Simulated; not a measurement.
# B in [He] 2s2 2p1: an all-electron calculation

Wanted: eigenvalues, radial structure and energy terms of neutral boron.

The numbers are computed with a radial shooting solver on a logarithmic mesh, Libxc functionals (Dirac Kohn-Sham, LDA (Slater exchange, Perdew-Wang correlation), spin-unpolarised, spherical densities, point nucleus; open shells fill j = l - 1/2 first), except any that are marked as measured or tabulated.

## 1. Starting point

| Quantity | Value |
| --- | --- |
| element | boron (Z = 5) |
| charge | 0 |
| electrons | 5 |
| configuration | [He] 2s2 2p1 |

## 2. The run

The run's settings:

```text
Z 5
configuration [He] 2s2 2p1
relativity Dirac
functional lda,pw
spin unpolarised
j_filling energy
nucleus point
c 137.035999084
```

What does the calculation give?

**Answer**, as computed:

| quantity | value |
| --- | --- |
| total energy | -24.35070 hartree |
| exchange-correlation share of it | 14.47 % |
| −T/E | 0.9931 |
| highest occupied level | 2p1/2, -3.716 eV |
| most extended occupied level | 2p1/2, <r> = 2.29 bohr |
| radius at density 0.001 e/bohr³ | 3.92 bohr |
| maxima of the radial density | 2 |
| ionisation energy, NIST | 8.298 (exp.) eV |

**Reading.** 2 principal shells are occupied and 2 maxima appear in the radial density. Minus the highest eigenvalue, 3.716 eV, is 45 % of the tabulated ionisation energy (8.298 eV); the potential of a semilocal functional falls off too fast, so its top eigenvalue is too shallow. Spin polarisation and multiplet splitting are left out.

**Sources of the measured values.**

From NIST: ionisation energy of B 8.29802 eV.

The run behind this needed 0.05 s on one thread (processor not recorded).
